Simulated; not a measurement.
# AlH3: a closer look at a trial structure, part 2 of 2

The task, for AlH3: repeat the electronic structure at other levels of theory and compute the optical spectrum.

DFT PBE, scalar-relativistic, plane waves, PAW. The steps go on from the part before.

## (4) Levels beside the edges (r2SCAN)

input.yaml reads:

```yaml
crystal:
  lattice:
    - [2.2439220657, 1.2955290104, 3.9481622614]
    - [-2.2439220657, 1.2955290104, 3.9481622614]
    - [0.0, -2.5910580157, 3.9481622631]
  atoms:
    - { symbol: Al, position: [0.0, 0.0, 0.0] }
    - { symbol: Al, position: [0.5, 0.5, 0.5] }
    - { symbol: H, position: [0.8757177281, 0.6242822719, 0.25] }
    - { symbol: H, position: [0.25, 0.8757177281, 0.6242822719] }
    - { symbol: H, position: [0.6242822719, 0.25, 0.8757177281] }
    - { symbol: H, position: [0.1242822719, 0.3757177281, 0.75] }
    - { symbol: H, position: [0.75, 0.1242822719, 0.3757177281] }
    - { symbol: H, position: [0.3757177281, 0.75, 0.1242822719] }
basis:
  ecutwfc: 500
kpoints:
  mp_grid: { grid: [6, 6, 6] }
hamiltonian:
  xc: r2scan
scf:
  occupations: { method: gaussian, width: 0.02 }
output:
  forces: false
  stress: false
  eigenvalues: true
  eigenstates:
    kpoints:
      - [0.072917, 0.364583, 0.364583]
      - [0.080059626, 0.357440374, 0.364583]
      - [0.065774374, 0.371725626, 0.364583]
      - [0.077040797, 0.368706797, 0.356335406]
      - [0.068793203, 0.360459203, 0.372830594]
      - [0.085484391, 0.377150391, 0.377150391]
      - [0.060349609, 0.352015609, 0.352015609]
      - [0.080883564, 0.362448366, 0.35875107]
      - [0.064950436, 0.366717634, 0.37041493]
      - [0.086854086, 0.368418888, 0.373469487]
      - [0.058979914, 0.360747112, 0.355696513]
      - [0.084719452, 0.376385452, 0.367637558]
      - [0.061114548, 0.352780548, 0.361528442]
      - [0.086677459, 0.370095865, 0.367077036]
      - [0.059156541, 0.359070135, 0.362088964]
      - [0.0, 0.0, 0.0]
      - [0.007142626, -0.007142626, 0.0]
      - [-0.007142626, 0.007142626, 0.0]
      - [0.004123797, 0.004123797, -0.008247594]
      - [-0.004123797, -0.004123797, 0.008247594]
      - [0.012567391, 0.012567391, 0.012567391]
      - [-0.012567391, -0.012567391, -0.012567391]
      - [0.007966564, -0.002134634, -0.00583193]
      - [-0.007966564, 0.002134634, 0.00583193]
      - [0.013937086, 0.003835888, 0.008886487]
      - [-0.013937086, -0.003835888, -0.008886487]
      - [0.011802452, 0.011802452, 0.003054558]
      - [-0.011802452, -0.011802452, -0.003054558]
      - [0.013760459, 0.005512865, 0.002494036]
      - [-0.013760459, -0.005512865, -0.002494036]
    e_range: [-4.285659, 4.285659]
checkpoint:
  read: start.run
  write: ck
  compress: false
  write_wavefunctions: false
  write_every: 100000
```

The run is started by

```
$ dft run input.yaml --threads 1 --pin off --max-ram 2560MiB --backend cpu --events-out ev --progress --plain --runs-dir out
```

Output:

```text
Warning: RAYON_NUM_THREADS=1 ignored (pool sized by the plan → 1); use --threads N
Engine: dft, aarch64-unknown-linux-gnu
Pseudopotentials: kind: paw
Pseudopotential: Al, paw, valence charge 3, recommended cutoff 500 eV (meta_gga), Al.paw
Pseudopotential: H, paw, valence charge 1, recommended cutoff 500 eV (meta_gga), H.paw
Functional definition: r2SCAN
  parameter k0 = 0.174
  parameter k1 = 0.065
  parameter a1 = 4.9479
  exchange = r2scan_x(k0 = k0, k1 = k1, a1 = a1)
  correlation = r2scan_c
Crystal: 8 atoms, lattice volume = 68.865 Å³
Basis set: ecut = 500 eV, 1767 PW (Γ), exchange–correlation on 144×144×144 points (64 copies of the dense FFT grid, shifted against one another)
Bands: 14, of which v1, the nominal top of the filled ones, is band 6 counted from 1 (5 counted from 0)
Symmetry: 12 space group operations
Space group: R-3c (ITA 167), of the structure as read, at distance tolerance 4.1e-5 Å
k-points: 32 of 216
Non-local potential: Al, projectors of the file, l = 0: 2, l = 1: 2, l = 2: 1
Non-local potential: H, projectors of the file, l = 0: 2, l = 1: 1
PAW form: soft (Blöchl's): semilocal exchange-correlation on the pseudo side does not see the compensation charge
PAW frozen core: Al, regenerated for the run's functional (the file was generated under x = pbe(κ = 0.804, μ = 0.2195149727645171), c = pbe(β = 0.06672455060314922))
PAW one-centre angular grid: Al, 302 points (default); XC on 160 Gauss nodes
PAW one-centre angular grid: H, 302 points (default); XC on 160 Gauss nodes
Initial density: read from a saved state, or passed on in memory by an earlier SCF of this step, an earlier step, the calling program or the single point that the run made first
Stability of the state it starts from, as read at its close in the unpolarized treatment: not read negative (Ritz values of 1 − χ₀K, real part plus size of imaginary part, from 0.95 to 1.6, by its mixing steps under the symmetry group of the SCF that read it)
Initial wavefunctions: pseudopotential atomic-orbital guess
Functional: x = r2scan, c = r2scan; τ floored in thin density (d = 2e-4 eV/Å³)
iter 1 solved again at ethr=5.07e-8 eV; its pass at ethr=3.10e-3 eV (dr2=6.08e-6 eV) is discarded
SCF iter   1: F=—  HF=-1177.031899 eV  |F-HF|=—  |Δ(HF+E_count)|=         —  Δρ=1.35e-6  dr2=8.52e-10  dr2_τ=2.09e-11  ethr=5.07e-8  ⟨swp⟩=3.1  Hψ=4207  notcnv=0
eigensolver tolerance schedule: the retry pair's looser diagonalisation over-reported the residual by 7139.56 of it (diagonalisation noise at 0.13 of the residual, at the tolerance the schedule requests for it); recorded, not acted on — ethr = c·dr2/N_el stays at c = 1.0e-1
preconditioner: auto → none  [insulator: Δε(μ)=2.808 eV  Ē_g=11.956 eV  σ=0.020 eV  W_gap=1.00  n_scr=14 (ndim 8)  ℏωp=15.5 eV  f_vac=0.000  D(μ)=0.00/eV (n_scr^D=0)  ε∞_Penn≈2.7]
SCF iter   2: F=-1177.031899 eV  HF=-1177.031899 eV  |F-HF|=1.51e-10  |Δ(HF+E_count)|=   3.94e-9  Δρ=5.41e-7  dr2=1.29e-10  dr2_τ=3.99e-12  ethr=7.10e-12  ⟨swp⟩=4.6  Hψ=1531  notcnv=0
SCF 1 converged in 2 iterations: F = -1177.031899 eV  dr2 = 1.29e-10
NSCF: frozen V_eff on 30 k-points
SCF converged after 2 iterations
Free energy (F): -1177.031899 eV
Harris-Foulkes:  -1177.031899 eV  (|F-HF|=1.51e-10)
Internal energy: -1177.031899 eV  (E = F + TS)
E sigma→0 (E₀):  -1177.031899 eV
Fermi energy:    2.061295 eV
--- Per-component energies (eV) ---
  E_band       = -30.376231
  E_kinetic    = 133.939292
  E_local      = -96.607759  (includes V_loc(G=0)·N_el)
  E_nonlocal   = 26.931658
  E_hartree    = 25.354167
  E_xc         = -129.758336
  E_vxc        = -140.167099  (∫ρ·V_xc dr)
  E_paw        = -949.323130  (= ΣΔE_a)
  E_vpaw       = -10.957547  (= ΣTr[D̂ρ^β])
  E_aug_tail   = -0.002836  (compensation charges beyond the density's cutoff)
  E_vtau       = 5.779796  (kinetic-family band-sum trace: ∫τ·v_τ [+ j·A + Jᵃ·Aᵃ] dr)
  E_ewald      = -187.444740
  E_core_change = -0.120216  (= ΣΔE_core)
  E_smearing   = -0.000000  (= −TS)
  E_closure    = -0.000000  (closes the sum)
  Σ components = -1177.031899   (vs F -1177.031899, Δ=0.00e0)
--- Band table (eV; the first three rows and the last of 32) ---
  k-point 0: bands = ["-8.0951", "-1.7572", "-1.1903", "-1.1903", "0.5561", "0.5561", "3.4650", "7.2085", "7.2085", "7.2313", "8.3653", "8.3653", "8.3919", "10.6480"]
  k-point 1: bands = ["-7.8201", "-2.2389", "-1.5929", "-1.2301", "0.2283", "0.3729", "4.0822", "6.7816", "7.0708", "7.5506", "7.9453", "9.0189", "10.2962", "12.1268"]
  k-point 2: bands = ["-7.0070", "-4.0053", "-1.3517", "-1.2258", "-0.4036", "-0.1515", "4.7913", "5.8752", "7.7329", "8.1871", "9.3988", "11.3880", "12.9017", "13.1582"]
  k-point 31: bands = ["-5.9490", "-5.9490", "-0.6384", "-0.6384", "-0.6384", "-0.6384", "6.0830", "6.0830", "9.7312", "9.7312", "9.7312", "9.7312", "11.2837", "11.2837"]
```

Run time: 6.1 s. Hardware: 1 thread of Arm Neoverse V2, shared host; peak memory 0.44 GiB.

The search puts the valence top at k = (0.073, 0.365, 0.365) and the conduction bottom at (0.000, 0.000, 0.000), 2.79 eV apart.

Curvature masses (electron masses; step 0.02 1/Å; n/a where the band is flat or the point is no extremum):

| carrier | band | x | y | z | [110] | [101] | [011] | [111] |
| --- | --- | --- | --- | --- | --- | --- | --- | --- |
| hole | 6 | 3.31 | 7.79 | 2.25 | 2.73 | 1.59 | 2.29 | 1.51 |
| electron | 7 | 0.40 | 0.40 | 0.23 | 0.40 | 0.29 | 0.29 | 0.32 |

## (5) Comparison of the levels of theory

| level | gap (eV) | pressure (GPa) | CPU time | against the first |
| --- | --- | --- | --- | --- |
| PBE | 2.15 | 0.0 | 61 s | × 1 |
| r2SCAN | 2.80 | -2.1 | 78 s | × 1.3 |

All at the geometry relaxed with the first.

## (6) Optical spectrum

input.yaml reads:

```yaml
crystal:
  lattice:
    - [2.2439220657, 1.2955290104, 3.9481622614]
    - [-2.2439220657, 1.2955290104, 3.9481622614]
    - [0.0, -2.5910580157, 3.9481622631]
  atoms:
    - { symbol: Al, position: [0.0, 0.0, 0.0] }
    - { symbol: Al, position: [0.5, 0.5, 0.5] }
    - { symbol: H, position: [0.8757177281, 0.6242822719, 0.25] }
    - { symbol: H, position: [0.25, 0.8757177281, 0.6242822719] }
    - { symbol: H, position: [0.6242822719, 0.25, 0.8757177281] }
    - { symbol: H, position: [0.1242822719, 0.3757177281, 0.75] }
    - { symbol: H, position: [0.75, 0.1242822719, 0.3757177281] }
    - { symbol: H, position: [0.3757177281, 0.75, 0.1242822719] }
basis:
  ecutwfc: 420
kpoints:
  mp_grid: { grid: [6, 6, 6] }
hamiltonian:
  xc: pbe
scf:
  occupations: { method: gaussian, width: 0.02 }
  n_extra_bands: 32
output:
  forces: false
  stress: false
  eigenvalues: true
  optics: { e_range: [0, 14], sigma: 0.1, nscf_kmesh: { grid: [9, 9, 9] } }
checkpoint:
  read: start.run
  write: ck
  compress: false
  write_wavefunctions: false
  write_every: 100000
```

The run is started by

```
$ dft run input.yaml --threads 1 --pin off --max-ram 2560MiB --backend cpu --events-out ev --progress --plain --runs-dir out
```

Output:

```text
Warning: checkpoint.read: basis.xc_grid differs: saved 2, current 1 (points along each axis for each point of the dense box; where the key is left out runs that use forces, runs that use the stress, dielectric runs by a finite field, finite-displacement phonons, runs of phonons.displacement_patterns under a GGA or a meta-GGA, phonons by method: dfpt, dielectric runs by the response, runs on support functions, runs on PAW files under a meta-GGA or a hybrid on one, runs at kind: all_electron or under a hybrid on a GGA, runs under a text's formulas of a gradient, and runs on PAW files that evaluate rPW86 or Becke's exchange or LYP's correlation can take a finer level, which can go by the root key accuracy; a number is taken as typed: the saved number, typed, holds this deck to the state's level, where the deck is accepted there); the SCF iterates at this deck's level from the saved density; a trajectory continued from that state goes on on another energy surface; basis.xc_grid: 2, typed and accepted, keeps it on the saved one
Warning: RAYON_NUM_THREADS=1 ignored (pool sized by the plan → 1); use --threads N
scf.n_extra_bands = 32 over 6 filled bands (N_el = 12.0): the run solves 38 bands
[... 2 set-up lines as earlier in the session ...]
Pseudopotential: Al, paw, valence charge 3, recommended cutoff 420 eV (normal), Al.paw
Pseudopotential: H, paw, valence charge 1, recommended cutoff 420 eV (normal), H.paw
Functional definition: PBE
  parameter kappa = 0.804
  parameter beta = 0.06672455060314922
  exchange = pbe_x(kappa = kappa, mu = beta*pi^2/3)
  correlation = pbe_c(beta = beta)
Crystal: 8 atoms, lattice volume = 68.865 Å³
Basis set: ecut = 420 eV, 1321 PW (Γ)
Bands: 38, of which v1, the nominal top of the filled ones, is band 6 counted from 1 (5 counted from 0)
[... 2 set-up lines as earlier in the session ...]
k-points: 32 of 216
[... 3 set-up lines as earlier in the session ...]
PAW one-centre angular grid: Al, 110 points (default); XC on 64 Gauss nodes
PAW one-centre angular grid: H, 110 points (default); XC on 64 Gauss nodes
[... 2 set-up lines as earlier in the session ...]
Functional: x = pbe(κ = 0.804, μ = 0.2195149727645171), c = pbe(β = 0.06672455060314922)
iter 1 solved again at ethr=1.95e-8 eV; its pass at ethr=3.10e-3 eV (dr2=2.34e-6 eV) is discarded
SCF iter   1: F=—  HF=-1170.261659 eV  |F-HF|=—  |Δ(HF+E_count)|=         —  Δρ=5.70e-7  dr2=1.61e-10  ethr=1.95e-8  ⟨swp⟩=4.6  Hψ=9306  notcnv=0
eigensolver tolerance schedule: the retry pair's looser diagonalisation over-reported the residual by 14556.73 of it (diagonalisation noise at 0.10 of the residual, at the tolerance the schedule requests for it); recorded, not acted on — ethr = c·dr2/N_el stays at c = 1.0e-1
preconditioner: auto → none  [insulator: Δε(μ)=2.161 eV  Ē_g=21.563 eV  σ=0.020 eV  W_gap=1.00  n_scr=14 (ndim 8)  ℏωp=15.5 eV  f_vac=0.000  D(μ)=0.00/eV (n_scr^D=0)  ε∞_Penn≈1.5]
SCF iter   2: F=—  HF=-1170.261660 eV  |F-HF|=—  |Δ(HF+E_count)|=   8.82e-7  Δρ=2.28e-7  dr2=1.77e-11  ethr=1.34e-12  ⟨swp⟩=2.4  Hψ=1401  notcnv=0
SCF iter   3: F=-1170.261660 eV  HF=-1170.261660 eV  |F-HF|=1.82e-12  |Δ(HF+E_count)|=  2.34e-11  Δρ=4.88e-8  dr2=5.17e-13  ethr=1.00e-12  ⟨swp⟩=4.1  Hψ=3058  notcnv=0
SCF 1 converged in 3 iterations: F = -1170.261660 eV  dr2 = 5.17e-13
NSCF: frozen V_eff on 85 k-points
Optics k sum: 0 of 85 k-points
[...]
NSCF: frozen V_eff on 1 k-points
NSCF: frozen V_eff on 1 k-points
NSCF: frozen V_eff on 1 k-points
NSCF: frozen V_eff on 1 k-points
NSCF: frozen V_eff on 1 k-points
NSCF: frozen V_eff on 1 k-points
SCF converged after 3 iterations
Free energy (F): -1170.261660 eV
Harris-Foulkes:  -1170.261660 eV  (|F-HF|=1.82e-12)
Internal energy: -1170.261660 eV  (E = F + TS)
E sigma→0 (E₀):  -1170.261660 eV
Fermi energy:    2.051256 eV
--- Per-component energies (eV) ---
  E_band       = -26.028829
  E_kinetic    = 132.434155
  E_local      = -95.857490  (includes V_loc(G=0)·N_el)
  E_nonlocal   = 28.200812
  E_hartree    = 24.752600
  E_xc         = -134.565063
  E_vxc        = -129.103253  (∫ρ·V_xc dr)
  E_paw        = -937.773825  (= ΣΔE_a)
  E_vpaw       = -11.200145  (= ΣTr[D̂ρ^β])
  E_aug_tail   = -0.008109  (compensation charges beyond the density's cutoff)
  E_ewald      = -187.444740
  E_smearing   = -0.000000  (= −TS)
  E_closure    = -0.000000  (closes the sum)
  Σ components = -1170.261660   (vs F -1170.261660, Δ=0.00e0)
--- Band table (eV; the first three rows and the last of 32) ---
  k-point 0: bands = ["-7.5934", "-1.3889", "-0.8314", "-0.8314", "0.8876", "0.8876", "3.1315", "6.9091", "6.9091", "6.9770", "8.0461", "8.0461", "8.0607", "10.3992", "12.2335", "18.3849", "18.3849", "18.8764", "18.8764", "19.2260", "19.8179", "20.9483", "22.0755", "22.6888", "22.6888", "23.3857", "23.3857", "24.3585", "24.3585", "26.4878", "26.4878", "28.9395", "29.3844", "29.3844", "29.4654", "29.8799", "30.9735", "30.9735"]
  k-point 1: bands = ["-7.3283", "-1.8957", "-1.2317", "-0.8729", "0.5561", "0.7023", "3.7742", "6.4899", "6.8095", "7.2585", "7.6646", "8.6903", "9.9023", "11.7922", "13.1986", "15.7112", "16.3553", "17.9209", "19.0166", "19.7707", "19.8542", "20.3430", "21.7686", "21.9500", "22.3372", "23.1934", "23.7261", "26.0656", "26.5378", "26.9323", "27.2287", "27.5174", "28.1047", "28.1725", "28.5582", "29.1861", "30.0178", "30.6886"]
  k-point 2: bands = ["-6.5438", "-3.6357", "-1.0001", "-0.8720", "-0.0738", "0.1739", "4.5041", "5.6029", "7.4602", "7.8914", "9.0854", "10.9581", "12.4206", "12.6433", "13.0028", "14.2878", "15.3307", "16.1352", "17.2039", "18.7689", "19.6382", "20.6618", "20.8266", "22.3561", "22.8170", "23.2906", "23.9188", "24.1873", "24.7643", "24.7917", "25.8427", "26.1633", "27.0396", "27.6356", "29.5429", "30.1671", "30.4869", "31.1239"]
  k-point 31: bands = ["-5.5218", "-5.5218", "-0.3032", "-0.3032", "-0.3032", "-0.3032", "5.7701", "5.7701", "9.3708", "9.3708", "9.3708", "9.3708", "10.8750", "10.8750", "14.5791", "14.5791", "14.5791", "14.5791", "15.7769", "15.7769", "19.6867", "19.6867", "20.9165", "20.9165", "24.0222", "24.0222", "24.0222", "24.0222", "26.2000", "26.2000", "26.2000", "26.2000", "28.5041", "28.5041", "31.4325", "31.4325", "31.4325", "31.4325"]
```

It took 41 s on 1 thread of Arm Neoverse V2, shared host; peak memory 0.72 GiB.

The spectrum is a sum over interband transitions of independent particles, without local fields or excitons. The solved bands cover transitions up to 12.0 eV in what follows. From optics.tsv, light polarised along z:

| E (eV) | ε₁ | ε₂ |
| --- | --- | --- |
| 0.4 | 4.71 | 0.00 |
| 0.8 | 4.76 | 0.00 |
| 1.2 | 4.83 | 0.00 |
| 1.6 | 4.94 | 0.00 |
| 2.0 | 5.10 | 0.00 |
| 2.4 | 5.31 | 0.00 |
| 2.8 | 5.59 | 0.00 |
| 3.2 | 5.99 | 0.01 |
| 3.6 | 6.55 | 0.02 |
| 4.0 | 7.44 | 0.05 |
| 4.4 | 9.14 | 0.19 |
| 4.8 | 12.14 | 2.75 |
| 5.2 | 13.43 | 8.43 |
| 5.6 | 7.83 | 12.20 |
| 6.0 | 1.26 | 11.47 |
| 6.4 | -0.17 | 8.00 |
| 6.8 | 0.11 | 6.77 |
| 7.2 | 0.03 | 5.76 |
| 7.6 | 0.29 | 6.53 |
| 8.0 | -1.18 | 5.86 |
| 8.4 | -1.98 | 5.50 |
| 8.8 | -2.16 | 4.06 |
| 9.2 | -2.25 | 3.18 |
| 9.6 | -1.75 | 2.55 |
| 10.0 | -1.55 | 2.26 |
| 10.4 | -1.48 | 1.88 |
| 10.8 | -1.21 | 1.73 |
| 11.2 | -1.10 | 1.55 |
| 11.6 | -0.93 | 1.37 |
| 12.0 | -0.98 | 1.22 |

## (7) Results

This closing draws on all 2 parts.

| quantity | value |
| --- | --- |
| gap (r2SCAN) | 2.80 eV, indirect on the path |
| Bader charges (r2SCAN) | Al +2.37, H -0.79 e |
| gap over the zone (r2SCAN) | 2.79 eV, indirect |
| valence top, conduction bottom (fractional k) (r2SCAN) | (0.073, 0.365, 0.365), (0.000, 0.000, 0.000) |
| hole masses (r2SCAN) | 1.51 to 7.79 m0 along the directions sampled |
| electron masses (r2SCAN) | 0.23 to 0.40 m0 along the directions sampled |
| highest peak of ε₂ (z) | 13.8 at 5.7 eV |
| reflectivity at 2.2 eV (z) | 0.15 |
| ε₁ at zero energy (z) | 4.70 |
| α passes 10⁴ cm⁻¹ (z) | at 4.4 eV |

What this shows: The gap runs from 2.15 eV with PBE to 2.80 eV with r2SCAN. At this fixed cell r2SCAN gives -2.1 GPa, so it would relax to a smaller volume. The absorption edge (4.4 eV along z) is to be set beside the least direct gap on the SCF mesh, 2.24 eV; the first transitions are weak or forbidden. The energies are Kohn-Sham differences, with no quasiparticle shift and no excitons. With a semilocal gap the spectrum usually lies too low in energy, while excitons would move weight downwards.
